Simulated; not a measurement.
# C₃H₄AlCl: single points with varied inputs

How do the results and run time of C₃H₄AlCl respond when the settings are drawn wide?

The runs use an electronic-structure code, Gaussian basis; the settings change from run to run.

## (1) The geometry

The structure was relaxed beforehand with PBE0-D4 in a triple-zeta def2 set.

9 atoms, charge 0, spin multiplicity 1.

Atoms are counted from 1 here; the program's logs count them from 0.

Bond lengths: Cl1–C2 1.816 Å, C2–Al3 1.945 Å, C2–H6 1.088 Å, C2–H7 1.088 Å, Al3–C4 1.849 Å, Al3–C5 1.849 Å, C4–C5 1.369 Å, C4–H8 1.089 Å, C5–H9 1.089 Å. Angles: Cl1–C2–Al3 95.1°, Cl1–C2–H6 107.2°, Cl1–C2–H7 107.2°, Al3–C2–H6 117.7°, Al3–C2–H7 117.7°, H6–C2–H7 109.8°, C2–Al3–C4 158.3°, C2–Al3–C5 158.3°, C4–Al3–C5 43.4°, Al3–C4–C5 68.3°, Al3–C4–H8 164.3°, C5–C4–H8 127.4°, Al3–C5–C4 68.3°, Al3–C5–H9 164.3°, C4–C5–H9 127.4°.

Geometry (Å):

```mol
C3H4AlCl
  3D, bonds by distance, orders not assigned

  9  9  0  0  0  0  0  0  0  0999 V2000
   -1.4215    1.8162    1.3022 Cl  0  0
    0.2409    1.1207    1.5249 C   0  0
    0.1363   -0.0752   -0.0060 Al  0  0
   -0.2452   -1.6108   -0.9632 C   0  0
    0.2724   -0.6298   -1.7649 C   0  0
    0.9458    1.9478    1.4726 H   0  0
    0.2722    0.6717    2.5155 H   0  0
   -0.5652   -2.6080   -1.2608 H   0  0
    0.4527   -0.6788   -2.8375 H   0  0
  1  2  8  0
  2  3  8  0
  3  4  8  0
  4  5  8  0
  2  6  8  0
  2  7  8  0
  4  8  8  0
  5  9  8  0
  3  5  8  0
M  END
```

## (2) r2SCANh/6-31++G**

The input, in.yaml:

```yaml
crystal:
  periodic: [false, false, false]
  atoms:
    - {symbol: Cl, position_ang: [-1.421490, 1.816248, 1.302211]}
    - {symbol: C, position_ang: [0.240931, 1.120668, 1.524894]}
    - {symbol: Al, position_ang: [0.136276, -0.075231, -0.006039]}
    - {symbol: C, position_ang: [-0.245224, -1.610841, -0.963171]}
    - {symbol: C, position_ang: [0.272372, -0.629830, -1.764894]}
    - {symbol: H, position_ang: [0.945818, 1.947833, 1.472598]}
    - {symbol: H, position_ang: [0.272183, 0.671723, 2.515489]}
    - {symbol: H, position_ang: [-0.565182, -2.608044, -1.260806]}
    - {symbol: H, position_ang: [0.452714, -0.678826, -2.837483]}
basis:
  gaussian: {orbitals: "6-31++G**"}
hamiltonian: {xc: {name: r2SCANh}}
output: {forces: true}
```

Started as:

```console
dft run in.yaml --threads 2 --pin off --events-out ev --progress --plain --max-ram 4352MiB
```

Output:

```text
Functional definition: r2SCANh
  name "r2SCANh"
  cite "Bursch, Neugebauer, Ehlert & Grimme, J. Chem. Phys. 156, 134105 (2022) doi:10.1063/5.0086040"
  cite "Furness, Kaplan, Ning, Perdew & Sun, J. Phys. Chem. Lett. 11, 8208 (2020) doi:10.1021/acs.jpclett.0c02405"
  cite "Furness, Kaplan, Ning, Perdew & Sun, J. Phys. Chem. Lett. 11, 9248 (2020) doi:10.1021/acs.jpclett.0c03077"
  parent r2scan
  parameter a = 0.1
  parameter k0 = 0.174
  parameter k1 = 0.065
  parameter a1 = 4.9479
  exchange = (1 - a)*r2scan_x(k0 = k0, k1 = k1, a1 = a1) + a*exact_x
  correlation = r2scan_c
1115 factors; integrals over basis functions are off by at most 8.2e-4 eV
mean field evaluation 1: about -22274.3604 eV, gradient 7.5e1 eV
mean field evaluation 2: about -22245.8582 eV, gradient 1.2e2 eV
mean field evaluation 4: about -22288.6713 eV, gradient 1.3e1 eV
mean field evaluation 8: about -22289.1656 eV, gradient 7.3e-1 eV
mean field evaluation 16: about -22289.1671 eV, gradient 8.4e-5 eV
mean field -22289.16713520 eV, -819.1117840784 hartree, gradient 3.7e-5 eV, S^2 0.000000; 0 other end points of the search recorded, 0 dependent functions left out
the calculation of the forces begins
reference -22289.16716433 eV, -819.1117851489 hartree; 26, 26 occupied and 101, 101 virtual orbitals, 1115 factors
Total energy: -22289.16716433 eV, -819.1117851489 hartree
Atom 0 at    -1.421490     1.816248     1.302211 Å, force    -0.347669     0.178517    -0.006091 eV/Å
Atom 1 at     0.240931     1.120668     1.524894 Å, force     0.225160    -0.069617     0.060204 eV/Å
Atom 2 at     0.136276    -0.075231    -0.006039 Å, force     0.094548     0.068835     0.145682 eV/Å
Atom 3 at    -0.245224    -1.610841    -0.963171 Å, force    -0.154574    -0.324010     0.132658 eV/Å
Atom 4 at     0.272372    -0.629830    -1.764894 Å, force     0.124075     0.203690    -0.299534 eV/Å
Atom 5 at     0.945818     1.947833     1.472598 Å, force     0.042923     0.025137     0.016408 eV/Å
Atom 6 at     0.272183     0.671723     2.515489 Å, force     0.024267    -0.010190     0.045195 eV/Å
Atom 7 at    -0.565182    -2.608044    -1.260806 Å, force    -0.018604    -0.063174    -0.025238 eV/Å
Atom 8 at     0.452714    -0.678826    -2.837483 Å, force     0.009874    -0.009188    -0.069284 eV/Å
Dipole moment:     0.330085     0.041338     0.263767 e Å
```

It took 5.5 s on 2 threads of Arm Neoverse V2, shared host; peak memory 0.26 GiB.

Largest force 0.391 eV/Å, dipole 2.04 D.

## (3) B97M-V/def2-TZVP

Options: atoms shaken by 0.03 Å, density fitting with cc-pVTZ-jkfit, the search for lower states set to light.

The input, in.yaml:

```yaml
crystal:
  periodic: [false, false, false]
  atoms:
    - {symbol: Cl, position_ang: [-1.462086, 1.824388, 1.297144]}
    - {symbol: C, position_ang: [0.263889, 1.088716, 1.504490]}
    - {symbol: Al, position_ang: [0.059071, -0.062670, -0.068357]}
    - {symbol: C, position_ang: [-0.235223, -1.622110, -0.985028]}
    - {symbol: C, position_ang: [0.285906, -0.613444, -1.769867]}
    - {symbol: H, position_ang: [0.986761, 1.935688, 1.476731]}
    - {symbol: H, position_ang: [0.345833, 0.676241, 2.557613]}
    - {symbol: H, position_ang: [-0.555348, -2.639223, -1.215918]}
    - {symbol: H, position_ang: [0.469257, -0.717346, -2.817193]}
basis:
  gaussian: {orbitals: def2-TZVP, fitting: {mean_field: cc-pVTZ-jkfit}}
hamiltonian: {xc: {name: B97M-V}}
scf: {lower_state_search: light}
```

Same command.

Output:

```text
Functional definition: B97M-V
  name "B97M-V"
  cite "Mardirossian & Head-Gordon, J. Chem. Phys. 142, 074111 (2015) doi:10.1063/1.4907719"
  cite "Becke, J. Chem. Phys. 107, 8554 (1997) doi:10.1063/1.475007"
  cite "Vydrov & Van Voorhis, J. Chem. Phys. 133, 244103 (2010) doi:10.1063/1.3521275"
  # Of w^i u^j: cxij and so on, Table III.
  parameter cx00 = 1.000
  parameter cx01 = 1.308
  parameter cx02 = 1.901
  parameter cx10 = 0.416
  parameter cx11 = 3.070
  parameter css00 = 1.000
  parameter css02 = -1.855
  parameter css10 = -5.668
  parameter css32 = -20.497
  parameter css42 = -20.364
  parameter cos00 = 1.000
  parameter cos01 = 1.573
  parameter cos03 = -6.298
  parameter cos10 = 2.535
  parameter cos32 = -6.427
  parameter b = 6.0
  parameter c = 0.01
  gx(w, u) = cx00 + cx01*u + cx02*u^2 + (cx10 + cx11*u)*w
  gss(w, u) = css00 + css02*u^2 + css10*w + (css32*w^3 + css42*w^4)*u^2
  gos(w, u) = cos00 + cos01*u + cos03*u^3 + cos10*w + cos32*w^3*u^2
  exchange = spin_sum(e_x_unif_s*gx(b97_w, b97_u_x))
  correlation = spin_sum(e_c_pw_mod_same_spin*gss(b97_w, b97_u_same))
      + integral(e_c_pw_mod_opposite_spin*gos(b97_w_opposite, b97_u_opposite)) + vv10(b, c)
599 factors; integrals over basis functions are off by at most 3.8e-1 eV
mean field evaluation 1: about -22276.4529 eV, gradient 7.3e1 eV
mean field evaluation 2: about -22233.0172 eV, gradient 1.3e2 eV
mean field evaluation 4: about -22289.6573 eV, gradient 1.8e1 eV
mean field evaluation 8: about -22290.5062 eV, gradient 2.4e-1 eV
mean field evaluation 16: about -22290.5150 eV, gradient 2.2e-4 eV
mean field -22290.51503531 eV, -819.1613184940 hartree, gradient 1.8e-5 eV, S^2 0.000000; 0 other end points of the search recorded, 0 dependent functions left out
reference -22290.51509830 eV, -819.1613208086 hartree; 26, 26 occupied and 165, 165 virtual orbitals, 599 factors
Total energy: -22290.51509830 eV, -819.1613208086 hartree
```

Wall time 9 s (2 threads of Arm Neoverse V2, shared host); peak memory 0.26 GiB.

## (4) HSE06/def2-TZVP

This run has a point charge of -1.00 e beside it, D4 dispersion, the search for lower states set to off.

The input, in.yaml:

```yaml
crystal:
  periodic: [false, false, false]
  atoms:
    - {symbol: Cl, position_ang: [-1.421490, 1.816248, 1.302211]}
    - {symbol: C, position_ang: [0.240931, 1.120668, 1.524894]}
    - {symbol: Al, position_ang: [0.136276, -0.075231, -0.006039]}
    - {symbol: C, position_ang: [-0.245224, -1.610841, -0.963171]}
    - {symbol: C, position_ang: [0.272372, -0.629830, -1.764894]}
    - {symbol: H, position_ang: [0.945818, 1.947833, 1.472598]}
    - {symbol: H, position_ang: [0.272183, 0.671723, 2.515489]}
    - {symbol: H, position_ang: [-0.565182, -2.608044, -1.260806]}
    - {symbol: H, position_ang: [0.452714, -0.678826, -2.837483]}
basis:
  gaussian: {orbitals: def2-TZVP, point_charges: [{charge: -1.00, position_ang: [5.802, -0.112, 0.038]}]}
hamiltonian: {xc: {name: HSE06}, dispersion: d4}
scf: {lower_state_search: off}
output: {forces: true}
```

The command is unchanged.

Output:

```text
Functional definition: HSE06
  name "HSE06"
  cite "Heyd, Scuseria & Ernzerhof, J. Chem. Phys. 118, 8207 (2003) doi:10.1063/1.1564060"
  cite "Krukau, Vydrov, Izmaylov & Scuseria, J. Chem. Phys. 125, 224106 (2006) doi:10.1063/1.2404663"
  cite "Heyd & Scuseria, J. Chem. Phys. 120, 7274 (2004) doi:10.1063/1.1668634"
  cite "Ernzerhof & Perdew, J. Chem. Phys. 109, 3313 (1998) doi:10.1063/1.476928"
  cite "Perdew, Burke & Ernzerhof, Phys. Rev. Lett. 77, 3865 (1996) doi:10.1103/PhysRevLett.77.3865"
  parent pbe
  parameter a = 0.25
  parameter omega = 0.11/bohr
  # The whole range is PBE's own exchange, as in plane waves. The composition of these papers is wPBEh.
  exchange = pbe_x - a*pbe_x_sr(omega) + a*exact_x_sr(omega)
  correlation = pbe_c
these checks for a lower state are left out or cut short: stability, starts, cluster_reference, orbital_swaps, neighbouring_geometries, increment
1263 factors; their error is unknown
93 factors; integrals over basis functions are off by at most 2.7e-7 eV
mean field evaluation 1: about -22271.3093 eV, gradient 7.0e1 eV
mean field evaluation 2: about -22246.0261 eV, gradient 1.1e2 eV
mean field evaluation 4: about -22283.4078 eV, gradient 1.2e1 eV
mean field evaluation 8: about -22283.7638 eV, gradient 1.6e-1 eV
mean field evaluation 16: about -22283.8047 eV, gradient 5.9e-4 eV
mean field -22283.80471892 eV, -818.9147189151 hartree, gradient 3.7e-6 eV, S^2 0.000000; 0 other end points of the search recorded, 0 dependent functions left out
the calculation of the forces begins
reference -22283.80476325 eV, -818.9147205440 hartree; 26, 26 occupied and 165, 165 virtual orbitals, 1263 factors
Total energy: -22283.96034366 eV, -818.9204380186 hartree
Atom 0 at    -1.421490     1.816248     1.302211 Å, force    -0.183148     0.114921     0.051368 eV/Å
Atom 1 at     0.240931     1.120668     1.524894 Å, force     0.033903    -0.039582    -0.008937 eV/Å
Atom 2 at     0.136276    -0.075231    -0.006039 Å, force     0.432224    -0.035597    -0.024598 eV/Å
Atom 3 at    -0.245224    -1.610841    -0.963171 Å, force    -0.131372     0.038355    -0.047438 eV/Å
Atom 4 at     0.272372    -0.629830    -1.764894 Å, force    -0.211235     0.009104     0.022172 eV/Å
Atom 5 at     0.945818     1.947833     1.472598 Å, force     0.026092    -0.040375    -0.033315 eV/Å
Atom 6 at     0.272183     0.671723     2.515489 Å, force     0.003483    -0.001533    -0.007651 eV/Å
Atom 7 at    -0.565182    -2.608044    -1.260806 Å, force     0.044139    -0.057730    -0.001545 eV/Å
Atom 8 at     0.452714    -0.678826    -2.837483 Å, force     0.056285    -0.008169     0.010678 eV/Å
Dipole moment:     0.519112     0.078236     0.287607 e Å
Checks for a lower state left out: stability, starts, cluster_reference, orbital_swaps, neighbouring_geometries, increment
```

It took 4.3 s on 2 threads of Arm Neoverse V2, shared host; peak memory 0.43 GiB.

Largest force 0.434 eV/Å, dipole 2.88 D.

## (5) PBE0-DH/6-31++G**

This run has a point charge of -1.00 e beside it.

in.yaml, as its differences from that of step 4:

```diff
@@ -13,5 +13,4 @@
 basis:
-  gaussian: {orbitals: def2-TZVP, point_charges: [{charge: -1.00, position_ang: [5.802, -0.112, 0.038]}]}
-hamiltonian: {xc: {name: HSE06}, dispersion: d4}
-scf: {lower_state_search: off}
+  gaussian: {orbitals: "6-31++G**", point_charges: [{charge: -1.00, position_ang: [5.479, 0.698, -0.941]}]}
+hamiltonian: {xc: {name: PBE0-DH}}
 output: {forces: true}
```

The command is unchanged.

Output:

```text
Functional definition: PBE0-DH
  name "PBE0-DH"
  cite "Brémond & Adamo, J. Chem. Phys. 135, 024106 (2011) doi:10.1063/1.3604569"
  cite "Perdew, Burke & Ernzerhof, Phys. Rev. Lett. 77, 3865 (1996) doi:10.1103/PhysRevLett.77.3865"
  parameter a = 1/2
  parameter c = 1/8
  exchange = (1 - a)*pbe_x + a*exact_x
  correlation = (1 - c)*pbe_c + c*(mp2_os + mp2_ss)
1115 factors; integrals over basis functions are off by at most 8.2e-4 eV
mean field evaluation 1: about -22269.8615 eV, gradient 5.5e1 eV
mean field evaluation 2: about -22270.2383 eV, gradient 5.4e1 eV
mean field evaluation 4: about -22277.7440 eV, gradient 5.7e0 eV
mean field evaluation 8: about -22277.8644 eV, gradient 5.5e-1 eV
mean field evaluation 16: about -22277.8653 eV, gradient 1.6e-4 eV
mean field -22277.86531411 eV, -818.6964498140 hartree, gradient 5.5e-6 eV, S^2 0.000000; 0 other end points of the search recorded, 0 dependent functions left out
13 core orbitals not correlated: weight in the atoms' cores, before any rotation towards them, 1.000 or more for the frozen orbitals, at most 0.000 for the correlated occupied ones
reference -22277.86535701 eV, -818.6964513908 hartree; 13, 13 occupied and 101, 101 virtual orbitals, 1115 factors
second order -20.06313996 eV of doubles, -0.00000000 eV of singles
the calculation of the forces begins
Total energy: -22280.37324951 eV, -818.7886147401 hartree
Atom 0 at    -1.421490     1.816248     1.302211 Å, force    -0.227080     0.174322     0.113533 eV/Å
Atom 1 at     0.240931     1.120668     1.524894 Å, force    -0.010062     0.048963     0.101674 eV/Å
Atom 2 at     0.136276    -0.075231    -0.006039 Å, force     0.569258     0.033155    -0.028474 eV/Å
Atom 3 at    -0.245224    -1.610841    -0.963171 Å, force    -0.257740    -0.286547    -0.000596 eV/Å
Atom 4 at     0.272372    -0.629830    -1.764894 Å, force    -0.161295     0.105624    -0.255944 eV/Å
Atom 5 at     0.945818     1.947833     1.472598 Å, force     0.007208    -0.116358    -0.056544 eV/Å
Atom 6 at     0.272183     0.671723     2.515489 Å, force     0.014673     0.019416    -0.070498 eV/Å
Atom 7 at    -0.565182    -2.608044    -1.260806 Å, force     0.066987    -0.004939     0.031033 eV/Å
Atom 8 at     0.452714    -0.678826    -2.837483 Å, force     0.058958     0.018532     0.106730 eV/Å
Dipole moment:     0.559605     0.076588     0.226230 e Å
```

It took 9 s on 2 threads of Arm Neoverse V2, shared host; peak memory 0.3 GiB.

Largest force 0.571 eV/Å, dipole 2.92 D.

(Continued in part 2 of 2.)
